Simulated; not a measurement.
# ScSi2: densities and their differences

Aim: see in ScSi2 how the density differs from that of free atoms, which states sit where, how compression changes the bonding charge and how the functional moves the density. The geometry is as listed and is not relaxed.

Program: an electronic-structure code. Level of theory: DFT PBE, scalar-relativistic, plane waves, PAW. These are calculated values, not measurements.

## Step 1: The structure to begin with

The structure is hexagonal, space group P6/mmm (No. 191). The conventional cell has a = 3.660 Å, b = 3.660 Å, c = 3.870 Å, α = 90.00°, β = 90.00°, γ = 120.00°. Sc (site symmetry 6/mmm) is surrounded by 12 Si at 2.87 Å. Around Si (site symmetry -6m2) lie 3 Si at 2.11 Å and 6 Sc at 2.87 Å.

As a file:

```
CELL_PARAMETERS angstrom
3.66000 0.00000 0.00000
-1.83000 3.16965 0.00000
0.00000 0.00000 3.87000
ATOMIC_POSITIONS crystal
Sc 0.00000 0.00000 0.00000
Si 0.33333 0.66667 0.50000
Si 0.66667 0.33333 0.50000
```

The structure comes from the Crystallography Open Database.

## Step 2: Ground state at the listed geometry

Contents of input.yaml:

```yaml
crystal:
  lattice:
    - [3.66, 0.0, 0.0]
    - [-1.83, 3.1696529779, 0.0]
    - [0.0, 0.0, 3.87]
  atoms:
    - { symbol: Sc, position: [0.0, 0.0, 0.0] }
    - { symbol: Si, position: [0.3333333333, 0.6666666667, 0.5] }
    - { symbol: Si, position: [0.6666666667, 0.3333333333, 0.5] }
basis:
  ecutwfc: 500
  fft_grid_basis: typed
kpoints:
  mp_grid: { grid: [12, 12, 10] }
hamiltonian:
  xc: pbe
  pseudopotentials: { kind: paw }
scf:
  occupations: { method: gaussian, width: 0.05 }
output:
  forces: true
  stress: true
  eigenvalues: true
  bader: true
  write_density: true
  volumetric_format: npy
  elf: true
```

Launch:

```sh
$ dft run input.yaml --threads 1 --pin off --max-ram 2560MiB --backend cpu --events-out ev --progress --plain --runs-dir out
```

What it wrote:

```text
Warning: RAYON_NUM_THREADS=1 ignored (pool sized by the plan → 1); use --threads N
Engine: dft, aarch64-unknown-linux-gnu
Pseudopotentials: kind: paw
Pseudopotential: Sc, paw, valence charge 11, recommended cutoff 420 eV (normal), Sc.paw
Pseudopotential: Si, paw, valence charge 4, recommended cutoff 420 eV (normal), Si.paw
Functional definition: PBE
  parameter kappa = 0.804
  parameter beta = 0.06672455060314922
  exchange = pbe_x(kappa = kappa, mu = beta*pi^2/3)
  correlation = pbe_c(beta = beta)
Crystal: 3 atoms, lattice volume = 44.896 Å³
Basis set: ecut = 500 eV, 1143 PW (Γ), exchange–correlation on 54×54×60 points (8 copies of the dense FFT grid, shifted against one another)
Bands: 14, of which v1, the nominal top of the filled ones, is band 10 counted from 1 (9 counted from 0)
Symmetry: 24 space group operations
Space group: P6/mmm (ITA 191), of the structure as read, at distance tolerance 3.6e-5 Å
k-points: 114 of 1440
Non-local potential: Sc, projectors of the file, l = 0: 3, l = 1: 2, l = 2: 3, l = 3: 1
Non-local potential: Si, projectors of the file, l = 0: 2, l = 1: 2, l = 2: 2
PAW form: soft (Blöchl's): semilocal exchange-correlation on the pseudo side does not see the compensation charge
PAW one-centre angular grid: Sc, 590 points (default); XC on 64 Gauss nodes
PAW one-centre angular grid: Si, 110 points (default); XC on 64 Gauss nodes
Initial density: superposition of atomic densities (neutral atoms: chi_scale 0, normalization atom), corrected by the library's trained network
Initial wavefunctions: pseudopotential atomic-orbital guess
Functional: x = pbe(κ = 0.804, μ = 0.2195149727645171), c = pbe(β = 0.06672455060314922)
SCF iter   1: F=—  HF=-3407.683832 eV  |F-HF|=—  |Δ(HF+E_count)|=         —  Δρ=2.22e-3  dr2=3.51e-3  ethr=1.77e-3  ⟨swp⟩=5.2  Hψ=9377  notcnv=0
preconditioner: auto → none  [metal: Δε(μ)=0.020 eV  Ē_g=7.639 eV  σ=0.050 eV  W_gap=0.22  n_scr=8 (ndim 8)  ℏωp=18.4 eV  f_vac=0.000  D(μ)=1.96/eV (n_scr^D=20)  sad-step TF]
SCF iter   2: F=—  HF=-3407.683306 eV  |F-HF|=—  |Δ(HF+E_count)|=   5.26e-4  Δρ=1.28e-3  dr2=1.08e-3  ethr=1.85e-5  ⟨swp⟩=1.2  Hψ=2541  notcnv=0  defer=2
SCF iter   3: F=—  HF=-3407.683174 eV  |F-HF|=—  |Δ(HF+E_count)|=   1.32e-4  Δρ=2.75e-4  dr2=9.44e-5  ethr=5.67e-6  ⟨swp⟩=1.9  Hψ=1724  notcnv=0  defer=3
SCF iter   4: F=—  HF=-3407.683158 eV  |F-HF|=—  |Δ(HF+E_count)|=   1.55e-5  Δρ=8.43e-5  dr2=7.40e-6  ethr=4.97e-7  ⟨swp⟩=2.0  Hψ=1834  notcnv=0  defer=3
SCF iter   5: F=—  HF=-3407.683158 eV  |F-HF|=—  |Δ(HF+E_count)|=   8.84e-7  Δρ=2.75e-5  dr2=4.78e-7  ethr=3.89e-8  ⟨swp⟩=2.2  Hψ=2119  notcnv=0  defer=3
SCF iter   6: F=—  HF=-3407.683157 eV  |F-HF|=—  |Δ(HF+E_count)|=   6.35e-8  Δρ=1.08e-5  dr2=1.26e-7  ethr=5.26e-10  ⟨swp⟩=5.9  Hψ=7171  notcnv=0
SCF iter   7: F=-3407.683157 eV  HF=-3407.683157 eV  |F-HF|=7.29e-9  |Δ(HF+E_count)|=   2.90e-8  Δρ=2.84e-6  dr2=8.70e-9  ethr=5.26e-10  ⟨swp⟩=3.9  Hψ=4684  notcnv=0
SCF 1 converged in 7 iterations: F = -3407.683157 eV  dr2 = 8.70e-9
SCF converged after 7 iterations
Free energy (F): -3407.683157 eV
Harris-Foulkes:  -3407.683157 eV  (|F-HF|=7.29e-9)
Internal energy: -3407.680620 eV  (E = F + TS)
E sigma→0 (E₀):  -3407.681889 eV
Entropy (-TS):   -0.002537 eV (-0.846 meV/atom)
Fermi energy:    12.630097 eV
--- Per-component energies (eV) ---
  E_band       = -90.539807
  E_kinetic    = 357.271055
  E_local      = -842.341137  (includes V_loc(G=0)·N_el)
  E_nonlocal   = 137.921997
  E_hartree    = 305.464759
  E_xc         = -221.616751
  E_vxc        = -231.832080  (∫ρ·V_xc dr)
  E_paw        = -1982.375520  (= ΣΔE_a)
  E_vpaw       = -122.491076  (= ΣTr[D̂ρ^β])
  E_aug_tail   = 0.000013  (compensation charges beyond the density's cutoff)
  E_ewald      = -1162.005037
  E_smearing   = -0.002537  (= −TS)
  E_closure    = 0.000000  (closes the sum)
  Σ components = -3407.683157   (vs F -3407.683157, Δ=0.00e0)
--- Forces (eV/Å), atoms counted from 1 ---
  atom   1  Sc     0.00000000    -0.00000000     0.00000000
  atom   2  Si    -0.00000000     0.00000000     0.00000000
  atom   3  Si    -0.00000000    -0.00000000     0.00000000
  max |Σ_I F_I| component: 3.70e-17 eV/Å
--- Stress (GPa, compression-positive) ---
       37.290186      -0.000000       0.000000
        0.000000      37.290186       0.000000
        0.000000       0.000000       1.126571
  P = ⅓ Tr σ = 25.2356 GPa (252.356 kbar)
--- Band table (eV; the first three rows and the last of 114) ---
  k-point 0: bands = ["-36.9405", "-15.6371", "-15.5733", "-15.5733", "-1.2099", "9.0842", "9.1918", "9.1918", "10.5733", "13.7282", "13.7282", "13.8231", "14.2921", "14.2921"]
  k-point 1: bands = ["-36.9402", "-15.6442", "-15.5728", "-15.5728", "-1.1393", "8.3496", "9.2522", "9.2522", "11.2789", "13.1106", "13.1106", "13.9057", "15.0555", "15.0555"]
  k-point 2: bands = ["-36.9395", "-15.6628", "-15.5714", "-15.5714", "-0.9435", "7.2423", "9.4250", "9.4250", "12.3229", "12.4415", "12.4415", "14.1489", "14.4544", "14.4544"]
  k-point 113: bands = ["-36.9258", "-15.6709", "-15.6508", "-15.6508", "2.8993", "2.8993", "6.1870", "8.9084", "8.9084", "13.5240", "15.2192", "15.3161", "15.3161", "15.8204"]
--- Bader charges: 3 sites ---
  site symbol  charge [e]  shift [e] shared [e]
     0     Sc      1.3780     0.0005     1.2609
     1     Si      0.5097     0.0523    -0.6305
     2     Si      0.5097     0.0523    -0.6305
  maxima off the nuclei: 3, with 2.3975 electrons
  on the straight line to a nucleus their density falls by 8.3e-3 of itself; PAW files or a low cutoff
  can make one that falls by little (a run on other files and one at a higher cutoff tell): if they did, read the shared
  charge, to which what the maxima have on the atom's side is counted
  estimated error of the sums over rays = 9.6e-4 e
```

Run time: 2.8 min. Hardware: 1 thread of Arm Neoverse N1, shared host; peak memory 0.37 GiB.

## Step 3: The fields of the base run

Density in a lattice plane of the grid's cell (edges 3.66 and 3.66 Å, at 0.500 of the third edge), which holds Si.

Values in e/Å³, 12 rows by 12 columns:
```
0.14 0.17 0.24 0.36 0.50 0.60 0.61 0.51 0.36 0.24 0.17 0.14
0.19 0.24 0.33 0.41 0.41 0.40 0.42 0.42 0.34 0.24 0.19 0.17
0.28 0.36 0.41 0.30 0.16 0.16 0.30 0.41 0.36 0.28 0.24 0.24
0.43 0.50 0.41 0.16 0.07 0.17 0.42 0.50 0.43 0.36 0.34 0.36
0.60 0.60 0.40 0.16 0.17 0.39 0.61 0.60 0.50 0.41 0.42 0.51
0.68 0.61 0.42 0.30 0.42 0.61 0.68 0.61 0.42 0.30 0.42 0.61
0.60 0.51 0.42 0.41 0.50 0.60 0.61 0.39 0.17 0.16 0.40 0.60
0.43 0.36 0.34 0.36 0.43 0.50 0.42 0.17 0.07 0.16 0.41 0.50
0.28 0.24 0.24 0.28 0.36 0.41 0.30 0.16 0.16 0.30 0.41 0.36
0.19 0.17 0.19 0.24 0.34 0.42 0.42 0.40 0.41 0.41 0.33 0.24
0.14 0.14 0.17 0.24 0.36 0.51 0.61 0.60 0.50 0.36 0.24 0.17
0.13 0.14 0.19 0.28 0.43 0.60 0.68 0.60 0.43 0.28 0.19 0.14
```
Columns run along the first of these edges and rows up along the second, over one cell in 12 and 12 even steps from the bottom left corner. Atoms in the plane (fractional): Si at (0.33, 0.67), Si at (0.67, 0.33).

ELF in the same plane.

Values, 12 rows by 12 columns:
```
0.27 0.33 0.45 0.61 0.73 0.78 0.78 0.73 0.62 0.46 0.33 0.27
0.36 0.45 0.53 0.52 0.46 0.45 0.47 0.54 0.55 0.46 0.36 0.33
0.54 0.61 0.52 0.23 0.21 0.21 0.23 0.52 0.61 0.54 0.46 0.46
0.72 0.73 0.46 0.21 0.39 0.24 0.47 0.72 0.72 0.61 0.55 0.62
0.83 0.78 0.45 0.21 0.24 0.44 0.78 0.83 0.72 0.52 0.54 0.73
0.86 0.78 0.47 0.23 0.47 0.78 0.86 0.78 0.47 0.23 0.47 0.78
0.83 0.73 0.54 0.52 0.72 0.83 0.78 0.44 0.24 0.21 0.45 0.78
0.72 0.62 0.55 0.61 0.72 0.72 0.47 0.24 0.39 0.21 0.46 0.73
0.54 0.46 0.46 0.54 0.61 0.52 0.23 0.21 0.21 0.23 0.52 0.61
0.36 0.33 0.36 0.46 0.55 0.54 0.47 0.45 0.46 0.52 0.53 0.45
0.27 0.27 0.33 0.46 0.62 0.73 0.78 0.78 0.73 0.61 0.45 0.33
0.24 0.27 0.36 0.54 0.72 0.83 0.86 0.83 0.72 0.54 0.36 0.27
```
Columns run along the first of these edges and rows up along the second, over one cell in 12 and 12 even steps from the bottom left corner. Atoms in the plane (fractional): Si at (0.33, 0.67), Si at (0.67, 0.33).

Both are smooth fields of the valence electrons: close to the nuclei they are not physical.

Outside the cores ELF peaks at 0.86 on the Si–Si line, 1.1 Å from Si; 0.72 beside Si, off the lines to its neighbours, 1.1 Å from Si.

The reference for the deformation density is the superposition of neutral spherical atoms (taken from a run stopped after its first cycle, not shown).

Deformation density: the crystal less neutral atoms. These are valence pseudo-densities (PAW): inside the atomic spheres they are not the true ones.

Deformation density in a lattice plane of the grid's cell (edges 3.66 and 3.66 Å, at 0.500 of the third edge), which holds Si.

Values in 10⁻³ e/Å³, 12 rows by 12 columns:
```
 -9.96  -7.46  -3.25   9.18  47.26  91.44  94.60  49.45  12.54  -2.44  -7.23  -9.87
 -4.36  -3.25 -14.66 -32.29 -20.84  -4.38 -20.59 -26.94 -12.18  -2.44  -4.85  -7.23
 11.25   9.18 -32.29 -80.32 -58.98 -58.98 -80.32 -32.29   9.18  11.25  -2.44  -2.44
 54  47.26 -20.84 -58.98 -37.08 -52.81 -20.59  46.39  49.41   9.18 -12.18  12.54
117.96  91.44  -4.38 -58.98 -52.81  -0.98  94.60 111.50  46.39 -32.29 -26.94  49.45
156.62  94.60 -20.59 -80.32 -20.59  94.60 156.62  94.60 -20.59 -80.32 -20.59  94.60
117.96  49.45 -26.94 -32.29  46.39 111.50  94.60  -0.98 -52.81 -58.98  -4.38  91.44
 54  12.54 -12.18   9.18  49.41  46.39 -20.59 -52.81 -37.08 -58.98 -20.84  47.26
 11.25  -2.44  -2.44  11.25   9.18 -32.29 -80.32 -58.98 -58.98 -80.32 -32.29   9.18
 -4.36  -7.23  -4.85  -2.44 -12.18 -26.94 -20.59  -4.38 -20.84 -32.29 -14.66  -3.25
 -9.96  -9.87  -7.23  -2.44  12.54  49.45  94.60  91.44  47.26   9.18  -3.25  -7.46
-11.44  -9.96  -4.36  11.25  54 117.96 156.62 117.96  54  11.25  -4.36  -9.96
```
Columns run along the first of these edges and rows up along the second, over one cell in 12 and 12 even steps from the bottom left corner. Atoms in the plane (fractional): Si at (0.33, 0.67), Si at (0.67, 0.33).

**What does the deformation density say about the bonding?**

Si–Si (2.11 Å): Δρ is +0.16 e/Å³ at the midpoint, where it peaks: covalent bond charge.
Sc–Si (2.87 Å): Δρ is about zero at the midpoint, so little bond charge builds up halfway.
The rearranged charge, half the integral of |Δρ|, is about 0.15 e an atom.

## Step 4: Energy-resolved densities and projections

The windows are set from the levels of the base run, in eV from its Fermi level.

input.yaml, as its differences from that of step 2:

```diff
@@ -19,9 +19,26 @@
   occupations: { method: gaussian, width: 0.05 }
+  n_extra_bands: 6
 output:
   forces: true
-  stress: true
+  stress: false
   eigenvalues: true
-  bader: true
-  write_density: true
+  bader: false
+  write_density: false
   volumetric_format: npy
-  elf: true
+  band_densities:
+    - { e_range: [-0.25, 0.25] }
+    - { e_range: [-1.2, 0.0] }
+    - { e_range: [0.0, 1.2] }
+    - { e_range: [-13.86, -9.23] }
+    - { e_range: [-9.23, -4.61] }
+  dos:
+    e_range: [-30, 8]
+    de: 0.02
+    method: { smearing: { sigma: 0.03, scheme: gaussian } }
+    projected: { site_lists: { Sc: [Sc], Si: [Si] } }
+checkpoint:
+  read: start.run
+  write: ck
+  compress: false
+  write_wavefunctions: false
+  write_every: 100000
```

Launch:

```sh
$ dft run input.yaml --threads 1 --pin off --max-ram 2560MiB --backend cpu --events-out ev --progress --plain --runs-dir out
```

What it wrote:

```text
Warning: RAYON_NUM_THREADS=1 ignored (pool sized by the plan → 1); use --threads N
scf.n_extra_bands = 6 over 10 filled bands (N_el = 19.0): the run solves 16 bands
[... 9 set-up lines as earlier in the session ...]
Crystal: 3 atoms, lattice volume = 44.896 Å³
Basis set: ecut = 500 eV, 1143 PW (Γ), exchange–correlation on 54×54×60 points (8 copies of the dense FFT grid, shifted against one another)
Bands: 16, of which v1, the nominal top of the filled ones, is band 10 counted from 1 (9 counted from 0)
[... 2 set-up lines as earlier in the session ...]
k-points: 114 of 1440
[... 5 set-up lines as earlier in the session ...]
Initial density: read from a saved state, or passed on in memory by an earlier SCF of this step, an earlier step, the calling program or the single point that the run made first
Stability of the state it starts from, as read at its close in the unpolarized treatment: not read negative (Ritz values of 1 − χ₀K, real part plus size of imaginary part, from 1.0 to 1.2, by its mixing steps under the symmetry group of the SCF that read it)
[... 2 set-up lines as earlier in the session ...]
iter 1 solved again at ethr=6.15e-7 eV; its pass at ethr=3.10e-3 eV (dr2=1.17e-4 eV) is discarded
SCF iter   1: F=—  HF=-3407.683156 eV  |F-HF|=—  |Δ(HF+E_count)|=         —  Δρ=2.58e-6  dr2=7.86e-9  ethr=6.15e-7  ⟨swp⟩=2.3  Hψ=14338  notcnv=0
eigensolver tolerance schedule: the retry pair's looser diagonalisation over-reported the residual by 14859.80 of it (diagonalisation noise at an unbounded share of the residual, at the tolerance the schedule requests for it); recorded, not acted on — ethr = c·dr2/N_el stays at c = 1.0e-1
preconditioner: auto → none  [metal: Δε(μ)=0.035 eV  Ē_g=8.390 eV  σ=0.050 eV  W_gap=0.37  n_scr=8 (ndim 8)  ℏωp=18.4 eV  f_vac=0.000  D(μ)=2.03/eV (n_scr^D=20)]
SCF iter   2: F=—  HF=-3407.683157 eV  |F-HF|=—  |Δ(HF+E_count)|=   1.29e-6  Δρ=1.29e-6  dr2=7.83e-10  ethr=4.14e-11  ⟨swp⟩=6.1  Hψ=8370  notcnv=0
SCF iter   3: F=-3407.683157 eV  HF=-3407.683157 eV  |F-HF|=9.55e-12  |Δ(HF+E_count)|=  1.58e-10  Δρ=2.75e-7  dr2=2.61e-11  ethr=4.12e-12  ⟨swp⟩=1.0  Hψ=5003  notcnv=0
SCF 1 converged in 3 iterations: F = -3407.683157 eV  dr2 = 2.61e-11
SCF converged after 3 iterations
Free energy (F): -3407.683157 eV
Harris-Foulkes:  -3407.683157 eV  (|F-HF|=9.55e-12)
Internal energy: -3407.680620 eV  (E = F + TS)
E sigma→0 (E₀):  -3407.681889 eV
Entropy (-TS):   -0.002537 eV (-0.846 meV/atom)
Fermi energy:    12.630100 eV
--- Per-component energies (eV) ---
  E_band       = -90.540097
  E_kinetic    = 357.271149
  E_local      = -842.342832  (includes V_loc(G=0)·N_el)
  E_nonlocal   = 137.922272
  E_hartree    = 305.466185
  E_xc         = -221.616632
  E_vxc        = -231.831938  (∫ρ·V_xc dr)
  E_paw        = -1982.375738  (= ΣΔE_a)
  E_vpaw       = -122.491260  (= ΣTr[D̂ρ^β])
  E_aug_tail   = 0.000013  (compensation charges beyond the density's cutoff)
  E_ewald      = -1162.005037
  E_smearing   = -0.002537  (= −TS)
  E_closure    = 0.000000  (closes the sum)
  Σ components = -3407.683157   (vs F -3407.683157, Δ=0.00e0)
--- Forces (eV/Å), atoms counted from 1 ---
  atom   1  Sc     0.00000000     0.00000000     0.00000000
  atom   2  Si     0.00000000     0.00000000     0.00000000
  atom   3  Si     0.00000000     0.00000000     0.00000000
  max |Σ_I F_I| component: 9.25e-18 eV/Å
--- Band table (eV; the first three rows and the last of 114) ---
  k-point 0: bands = ["-36.9406", "-15.6372", "-15.5734", "-15.5734", "-1.2098", "9.0842", "9.1918", "9.1918", "10.5733", "13.7282", "13.7282", "13.8232", "14.2921", "14.2921", "15.3092", "15.3092"]
  k-point 1: bands = ["-36.9403", "-15.6443", "-15.5728", "-15.5728", "-1.1393", "8.3496", "9.2522", "9.2522", "11.2789", "13.1106", "13.1106", "13.9057", "15.0555", "15.0555", "15.0577", "15.0577"]
  k-point 2: bands = ["-36.9395", "-15.6628", "-15.5715", "-15.5715", "-0.9435", "7.2423", "9.4250", "9.4250", "12.3229", "12.4415", "12.4415", "14.1489", "14.4544", "14.4544", "16.1519", "16.1519"]
  k-point 113: bands = ["-36.9259", "-15.6709", "-15.6509", "-15.6509", "2.8993", "2.8993", "6.1870", "8.9084", "8.9084", "13.5240", "15.2191", "15.3160", "15.3160", "15.8203", "15.8203", "16.9925"]
--- Band densities, each state counted as filled ---
  window                                       electrons  max residual (eV)  cut levels
  e_range: [-0.25, 0.25]                        0.788889             6.6e-5           0
  e_range: [-1.2, 0]                            1.376389             1.6e-6           0
  e_range: [0, 1.2]                             1.976389             9.7e-5           0
  e_range: [-13.86, -9.23]                      2.256944             1.1e-6           0
  e_range: [-9.23, -4.61]                       3.679167             2.1e-6           0
```

It took 12 s on 1 thread of Arm Neoverse N1, shared host; peak memory 0.37 GiB.

```csv
window (eV from the Fermi level),what it holds,electrons a cell,main Löwdin character
−13.9 to −9.2 eV,the lower third of the occupied valence band,2.26,Si 3s (60 %) and Si 3p (30 %)
−9.2 to −4.6 eV,the middle third of the occupied valence band,3.68,"Si 3p (70 %), Si 3s (15 %) and Sc 3d (10 %)"
−1.2 to 0.0 eV,the filled states just under the Fermi level,1.38,"Sc 3d (50 %), Si 3p (35 %) and Si 3s (15 %)"
−0.25 to +0.25 eV,the states at the Fermi level,0.79,"Sc 3d (50 %), Si 3p (35 %) and Si 3s (15 %)"
0.0 to +1.2 eV,the empty states just over the Fermi level,1.98,"Sc 3d (60 %), Si 3p (25 %) and Si 3s (10 %)"
```

Density of the states at the Fermi level, scaled to one electron a cell, in a lattice plane of the grid's cell (edges 3.66 and 3.66 Å, at 0.500 of the third edge), which holds Si.

Values in 10⁻³ per Å³, 12 rows by 12 columns:
```
23.17 23.51 25.04 27.75 28.71 26.98 27.06 28.90 27.65 24.89 23.47 23.16
23.59 25.04 28.39 30.29 24.40 19.98 24.95 30.34 28.42 24.89 23.64 23.47
25.12 27.75 30.29 23.19 11.68 11.68 23.19 30.29 27.75 25.12 24.89 24.89
27.12 28.71 24.40 11.68  7.39 11.97 24.95 28.79 27.43 27.75 28.42 27.65
27.68 26.98 19.98 11.68 11.97 19.32 27.06 27.83 28.79 30.29 30.34 28.90
27.22 27.06 24.95 23.19 24.95 27.06 27.22 27.06 24.95 23.19 24.95 27.06
27.68 28.90 30.34 30.29 28.79 27.83 27.06 19.32 11.97 11.68 19.98 26.98
27.12 27.65 28.42 27.75 27.43 28.79 24.95 11.97  7.39 11.68 24.40 28.71
25.12 24.89 24.89 25.12 27.75 30.29 23.19 11.68 11.68 23.19 30.29 27.75
23.59 23.47 23.64 24.89 28.42 30.34 24.95 19.98 24.40 30.29 28.39 25.04
23.17 23.16 23.47 24.89 27.65 28.90 27.06 26.98 28.71 27.75 25.04 23.51
23.19 23.17 23.59 25.12 27.12 27.68 27.22 27.68 27.12 25.12 23.59 23.17
```
Columns run along the first of these edges and rows up along the second, over one cell in 12 and 12 even steps from the bottom left corner. Atoms in the plane (fractional): Si at (0.33, 0.67), Si at (0.67, 0.33).

Projected on a minimal set of atomic orbitals (Löwdin), they are Sc 3d (50 %), Si 3p (35 %) and Si 3s (15 %). In space (atomic cells sized by Bader volumes) the density divides as Si about 60 % and Sc about 40 %. 

[end of part 1 of 2]
